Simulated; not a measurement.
# FeCo3: convergence and cost, part 3 of 4

This session on FeCo3 sets out to test the ratio of density to wavefunction cutoff, then make a cell with atoms moved and axes strained at random.

DFT PBEsol, scalar-relativistic, plane waves, PAW.

## 5. Ratio of density to wavefunction cutoff set to 9

The input, input.yaml:

```yaml
crystal:
  lattice:
    - [3.53570262, 0.0, 0.0]
    - [0.0, 3.53570262, 0.0]
    - [0.0, 0.0, 3.53570262]
  atoms:
    - { symbol: Fe, position: [0.0, 0.0, 0.0], spin: 2.85 }
    - { symbol: Co, position: [0.5, 0.5, 0.0], spin: 1.83 }
    - { symbol: Co, position: [0.5, 0.0, 0.5], spin: 1.83 }
    - { symbol: Co, position: [0.0, 0.5, 0.5], spin: 1.83 }
basis:
  ecutwfc: 420
  ecutrho_ratio: 9
kpoints:
  mp_grid: { grid: [12, 12, 12] }
hamiltonian:
  xc: pbesol
scf:
  occupations: { method: gaussian, width: 0.1 }
output:
  forces: true
  stress: true
  eigenvalues: true
  populations: true
magnetization:
  spin_polarized: true
```

Launch:

```console
dft run input.yaml --threads 1 --pin off --max-ram 2560MiB --backend cpu --events-out ev --progress --plain --runs-dir out
```

Standard output:

```text
Warning: RAYON_NUM_THREADS=1 ignored (pool sized by the plan → 1); use --threads N
Engine: dft, x86_64-unknown-linux-gnu
Pseudopotentials: kind: paw
Pseudopotential: Fe, paw, valence charge 16, recommended cutoff 420 eV (normal), Fe.paw
Pseudopotential: Co, paw, valence charge 17, recommended cutoff 420 eV (normal), Co.paw
Functional definition: PBEsol
  exchange = pbesol_x
  correlation = pbesol_c
Crystal: 4 atoms, lattice volume = 44.201 Å³
Basis set: ecut = 420 eV, 847 PW (Γ), exchange–correlation on 72×72×72 points (8 copies of the dense FFT grid, shifted against one another)
Bands: 46, of which v1, the nominal top of the filled ones, is band 34 counted from 1 (33 counted from 0)
Symmetry: 48 space group operations
Space group: Pm-3m (ITA 221), of the structure as read, at distance tolerance 3.5e-5 Å
Magnetic group: BNS 221.92 (UNI 1594), of the structure as read, at distance tolerance 3.5e-5 Å
k-points: 84 of 1728
Non-local potential: Fe, projectors of the file, l = 0: 3, l = 1: 2, l = 2: 3, l = 3: 1
Non-local potential: Co, projectors of the file, l = 0: 3, l = 1: 2, l = 2: 3, l = 3: 1
PAW form: soft (Blöchl's): semilocal exchange-correlation on the pseudo side does not see the compensation charge
PAW frozen core: Fe, regenerated for the run's functional, and the local potential with it (the file was generated under x = pbe(κ = 0.804, μ = 0.2195149727645171), c = pbe(β = 0.06672455060314922))
PAW frozen core: Co, regenerated for the run's functional, and the local potential with it (the file was generated under x = pbe(κ = 0.804, μ = 0.2195149727645171), c = pbe(β = 0.06672455060314922))
PAW one-centre angular grid: Fe, 590 points (default); XC on 64 Gauss nodes
PAW one-centre angular grid: Co, 590 points (default); XC on 64 Gauss nodes
Initial density: superposition of atomic densities (chi_scale 0.1, normalization cell)
Starting moments: Σ|m| = 8.34 μB on 4 of 4 sites
Initial wavefunctions: pseudopotential atomic-orbital guess
Functional: x = pbesol(κ = 0.804, μ = 0.12345679012345678), c = pbesol(β = 0.046)
SCF iter   1: F=—  HF=-19727.339051 eV  |F-HF|=—  |Δ(HF+E_count)|=         —  Δρ=8.79e-2 (↑7.28e-2 ↓8.79e-2)  dr2=6.09e0  dr2_m=2.73e-1  M=7.238 μB ∫|m|=7.435 μB  β_m=0.30  ethr=3.10e-3  ⟨swp⟩=5.5  Hψ=24747  notcnv=0  defer=161
Mixer restart at iter 1: flushing history
preconditioner: auto → Kerker (q_TF=auto, 2.924 Å⁻¹)  [metal: Δε(μ)=0.004 eV  Ē_g=8.759 eV  σ=0.100 eV  W_gap=0.02  n_scr=18 (ndim 8)  ℏωp=33.0 eV  f_vac=0.000  D(μ)=5.35/eV (n_scr^D=80)]
spin=Collinear: Kerker preconditioning applied to the charge; magnetization (m = ρ↑ − ρ↓) channel mixes plain (no charge-response kernel on spin).
SCF iter   2: F=—  HF=-19725.246303 eV  |F-HF|=—  |Δ(HF+E_count)|=    2.09e0  Δρ=4.55e-2 (↑1.62e-2 ↓4.55e-2)  dr2=4.44e-1  dr2_m=3.36e-1  M=7.756 μB ∫|m|=8.021 μB  β_m=0.35  ethr=3.10e-3  ⟨swp⟩=2.2  Hψ=13195  notcnv=0  defer=776
SCF iter   3: F=—  HF=-19726.190082 eV  |F-HF|=—  |Δ(HF+E_count)|=   9.44e-1  Δρ=2.20e-2 (↑2.20e-2 ↓1.82e-2)  dr2=3.83e-2  dr2_m=1.41e-1  M=7.720 μB ∫|m|=8.054 μB  β_m=0.56  ethr=6.63e-4  ⟨swp⟩=2.0  Hψ=9306  notcnv=0  defer=777
SCF iter   4: F=—  HF=-19727.325594 eV  |F-HF|=—  |Δ(HF+E_count)|=    1.14e0  Δρ=1.80e-2 (↑1.80e-2 ↓9.66e-3)  dr2=1.33e-1  dr2_m=2.92e-2  M=7.573 μB ∫|m|=7.985 μB  β_m=0.78  ethr=5.72e-5  ⟨swp⟩=2.0  Hψ=14838  notcnv=0  defer=776
SCF iter   5: F=—  HF=-19727.682221 eV  |F-HF|=—  |Δ(HF+E_count)|=   3.57e-1  Δρ=9.52e-3 (↑9.52e-3 ↓3.68e-3)  dr2=4.63e-2  dr2_m=4.66e-3  M=7.421 μB ∫|m|=7.895 μB  β_m=0.62  ethr=5.72e-5  ⟨swp⟩=2.0  Hψ=14879  notcnv=0  defer=777
SCF iter   6: F=—  HF=-19727.686976 eV  |F-HF|=—  |Δ(HF+E_count)|=   4.76e-3  Δρ=3.29e-3 (↑3.29e-3 ↓1.43e-3)  dr2=5.98e-3  dr2_m=1.05e-3  M=7.385 μB ∫|m|=7.865 μB  β_m=0.79  ethr=5.72e-5  ⟨swp⟩=2.0  Hψ=13567  notcnv=0  defer=784
SCF iter   7: F=—  HF=-19727.690920 eV  |F-HF|=—  |Δ(HF+E_count)|=   3.94e-3  Δρ=1.26e-3 (↑9.23e-4 ↓1.26e-3)  dr2=1.23e-3  dr2_m=1.64e-4  M=7.375 μB ∫|m|=7.865 μB  β_m=0.87  ethr=8.92e-6  ⟨swp⟩=2.1  Hψ=10874  notcnv=0  defer=783
SCF iter   8: F=—  HF=-19727.691251 eV  |F-HF|=—  |Δ(HF+E_count)|=   3.31e-4  Δρ=5.80e-4 (↑5.80e-4 ↓4.87e-4)  dr2=3.68e-4  dr2_m=1.69e-6  M=7.370 μB ∫|m|=7.865 μB  β_m=0.93  ethr=1.84e-6  ⟨swp⟩=1.8  Hψ=9120  notcnv=0  defer=784
SCF iter   9: F=—  HF=-19727.691212 eV  |F-HF|=—  |Δ(HF+E_count)|=   3.84e-5  Δρ=3.54e-4 (↑9.19e-5 ↓3.54e-4)  dr2=6.09e-5  dr2_m=8.76e-6  M=7.367 μB ∫|m|=7.861 μB  β_m=0.97  ethr=5.49e-7  ⟨swp⟩=2.1  Hψ=10341  notcnv=0  defer=784
SCF iter  10: F=—  HF=-19727.691217 eV  |F-HF|=—  |Δ(HF+E_count)|=   4.64e-6  Δρ=1.41e-4 (↑5.59e-5 ↓1.41e-4)  dr2=1.25e-5  dr2_m=8.28e-7  M=7.366 μB ∫|m|=7.862 μB  β_m=0.98  ethr=9.10e-8  ⟨swp⟩=1.5  Hψ=8010  notcnv=0  defer=784
SCF iter  11: F=—  HF=-19727.691217 eV  |F-HF|=—  |Δ(HF+E_count)|=   3.61e-7  Δρ=1.81e-5 (↑1.21e-5 ↓1.81e-5)  dr2=2.11e-7  dr2_m=1.04e-8  M=7.367 μB ∫|m|=7.862 μB  β_m=0.99  ethr=1.87e-8  ⟨swp⟩=2.2  Hψ=10197  notcnv=0  defer=783
SCF iter  12: F=—  HF=-19727.691217 eV  |F-HF|=—  |Δ(HF+E_count)|=   4.66e-8  Δρ=4.77e-6 (↑1.98e-6 ↓4.77e-6)  dr2=8.55e-9  dr2_m=1.84e-9  M=7.367 μB ∫|m|=7.862 μB  β_m=1.00  ethr=3.15e-10  ⟨swp⟩=2.0  Hψ=10531  notcnv=0  defer=783
SCF iter  13: F=-19727.691217 eV  HF=-19727.691217 eV  |F-HF|=3.46e-9  |Δ(HF+E_count)|=   2.26e-9  Δρ=1.91e-6 (↑1.40e-6 ↓1.91e-6)  dr2=4.03e-9  dr2_m=1.24e-10  M=7.367 μB ∫|m|=7.862 μB  ethr=1.28e-11  ⟨swp⟩=6.6  Hψ=29741  notcnv=0
SCF 1 converged in 13 iterations: F = -19727.691217 eV  dr2 = 4.03e-9
SCF converged after 13 iterations
Magnetization: 7.3667 μB (37.1833 up, 29.8167 down)
Absolute magnetization: 7.8636 μB (∫|ρ↑−ρ↓|, with the PAW one-centre terms)
Spin contamination: 0.1158 ħ² per cell (⟨S²⟩ above its minimum at these occupations)
Per-site moments (μB) at R_I (Å): [(2.5913436003416535, 1.0312992107801802), (1.661797305419126, 1.0312992107801802), (1.6617973054191248, 1.0312992107801802), (1.6617973054191262, 1.0312992107801802)]
Free energy (F): -19727.691217 eV
Harris-Foulkes:  -19727.691217 eV  (|F-HF|=3.46e-9)
Internal energy: -19727.670127 eV  (E = F + TS)
E sigma→0 (E₀):  -19727.680672 eV
Entropy (-TS):   -0.021090 eV (-5.272 meV/atom)
Fermi energy:    18.387683 eV
--- Per-component energies (eV) ---
  E_band       = -956.588837
  E_kinetic    = 1710.485213
  E_local      = -10614.067002  (includes V_loc(G=0)·N_el)
  E_nonlocal   = 1588.225502
  E_hartree    = 4440.856225
  E_xc         = -589.763708
  E_vxc        = -764.152278  (∫ρ·V_xc dr)
  E_paw        = -5783.103557  (= ΣΔE_a)
  E_vpaw       = -1758.796587  (= ΣTr[D̂ρ^β])
  E_aug_tail   = -0.000086  (compensation charges beyond the density's cutoff)
  E_ewald      = -10481.047173
  E_core_change = 0.744459  (= ΣΔE_core)
  E_smearing   = -0.021090  (= −TS)
  E_closure    = -0.000000  (closes the sum)
  Σ components = -19727.691217   (vs F -19727.691217, Δ=0.00e0)
--- Forces (eV/Å), atoms counted from 1 ---
  atom   1  Fe    -0.00000000    -0.00000000    -0.00000000
  atom   2  Co     0.00000000     0.00000000     0.00000000
  atom   3  Co     0.00000000    -0.00000000    -0.00000000
  atom   4  Co     0.00000000    -0.00000000    -0.00000000
  max |Σ_I F_I| component: 6.88e-28 eV/Å
--- Stress (GPa, compression-positive) ---
       -8.476407       0.000000       0.000000
        0.000000      -8.476407       0.000000
        0.000000       0.000000      -8.476407
  P = ⅓ Tr σ = -8.4764 GPa (-84.764 kbar)
--- Band table (eV; the first three rows and the last of 168) ---
  k-point 0 ↑: bands = ["-77.3066", "-77.2555", "-77.2555", "-69.6635", "-40.7959", "-40.7959", "-40.7959", "-40.6270", "-40.6270", "-40.6270", "-40.5831", "-40.5831", "-40.5831", "-35.8343", "-35.8343", "-35.8343", "9.3912", "13.1054", "13.1054", "13.2410", "13.8283", "13.8283", "13.8283", "15.8213", "15.8213", "15.8213", "16.8662", "16.8662", "17.6232", "17.7079", "17.7079", "17.9860", "17.9860", "17.9860", "18.1951", "18.1951", "18.1951", "20.8100", "20.8100", "20.8100", "27.8876", "27.8876", "28.0095", "32.7926", "32.7926", "32.7926"]
  k-point 1 ↑: bands = ["-77.3059", "-77.2562", "-77.2555", "-69.6635", "-40.7940", "-40.7940", "-40.7927", "-40.6275", "-40.6275", "-40.6271", "-40.5865", "-40.5844", "-40.5844", "-35.8348", "-35.8344", "-35.8344", "9.4830", "13.1341", "13.1552", "13.2809", "13.8590", "13.8638", "13.8638", "15.7834", "15.8500", "15.8500", "16.8315", "16.8792", "17.5872", "17.6630", "17.6842", "17.8035", "17.8035", "17.9861", "18.0765", "18.0765", "18.1951", "20.3528", "21.1290", "21.1290", "27.9039", "27.9757", "28.5260", "32.4530", "32.4530", "32.5180"]
  k-point 2 ↑: bands = ["-77.3036", "-77.2584", "-77.2554", "-69.6635", "-40.7886", "-40.7886", "-40.7832", "-40.6293", "-40.6293", "-40.6275", "-40.5965", "-40.5877", "-40.5877", "-35.8363", "-35.8347", "-35.8347", "9.7551", "13.1926", "13.2980", "13.4085", "13.9497", "13.9704", "13.9704", "15.6737", "15.9361", "15.9361", "16.7324", "16.9178", "17.2936", "17.2936", "17.4674", "17.5333", "17.6312", "17.8957", "17.8957", "17.9864", "18.1953", "19.3100", "21.8812", "21.8812", "27.9557", "28.0204", "29.9736", "31.4147", "31.4147", "31.8524"]
  k-point 83 ↓: bands = ["-75.2555", "-75.2555", "-75.2555", "-66.6595", "-38.9126", "-38.7946", "-38.7946", "-38.7946", "-38.6274", "-38.6274", "-38.5994", "-38.5994", "-38.5994", "-32.9048", "-32.9048", "-32.9048", "14.2281", "14.2281", "14.2281", "14.3235", "17.3552", "17.3552", "17.3552", "17.5058", "17.5058", "17.5058", "17.6859", "17.6859", "18.0191", "18.1625", "18.1625", "18.1625", "19.6398", "19.6398", "19.6398", "20.0913", "20.0913", "20.0913", "20.2111", "20.2111", "25.7152", "25.7152", "25.7152", "25.9849", "39.2732", "39.2732"]
--- Löwdin populations: 4 sites ---
  site symbol       q [e]    m [muB]
     0     Fe     15.7855     2.6420
     1     Co     16.7683     1.6566
     2     Co     16.7683     1.6566
     3     Co     16.7683     1.6566
  spilling = 0.013576 (of n_electrons = 67.000000)
```

Wall time 18 s (1 thread of Intel Xeon 6975P-C (Granite Rapids), shared host); peak memory 0.67 GiB.

Result: -4931.9202 eV/atom at zero smearing, pressure -8.48 GPa and no gap on the mesh. Site moments in spheres: Fe +2.59, Co +1.66 (×3) μB; cell moment 7.37 μB.

## 6. Summary: the ratio of density to wavefunction cutoff

Energies are per atom, extrapolated to zero smearing, and count from the run at 9. Pressure is positive in compression.

| ratio | ΔE (meV/atom) | pressure (GPa) | cell moment (μB) | SCF cycles | CPU time |
| --- | --- | --- | --- | --- | --- |
| 2 | -9.47 | -7.56 | 7.37 | 13 | 27 s |
| 3 | -0.21 | -8.46 | 7.37 | 13 | 17 s |
| 9 | 0.00 | -8.48 | 7.37 | 13 | 18 s |

CPU times come from a shared host, so they are rough.

(Part 3 of 4 ends here.)
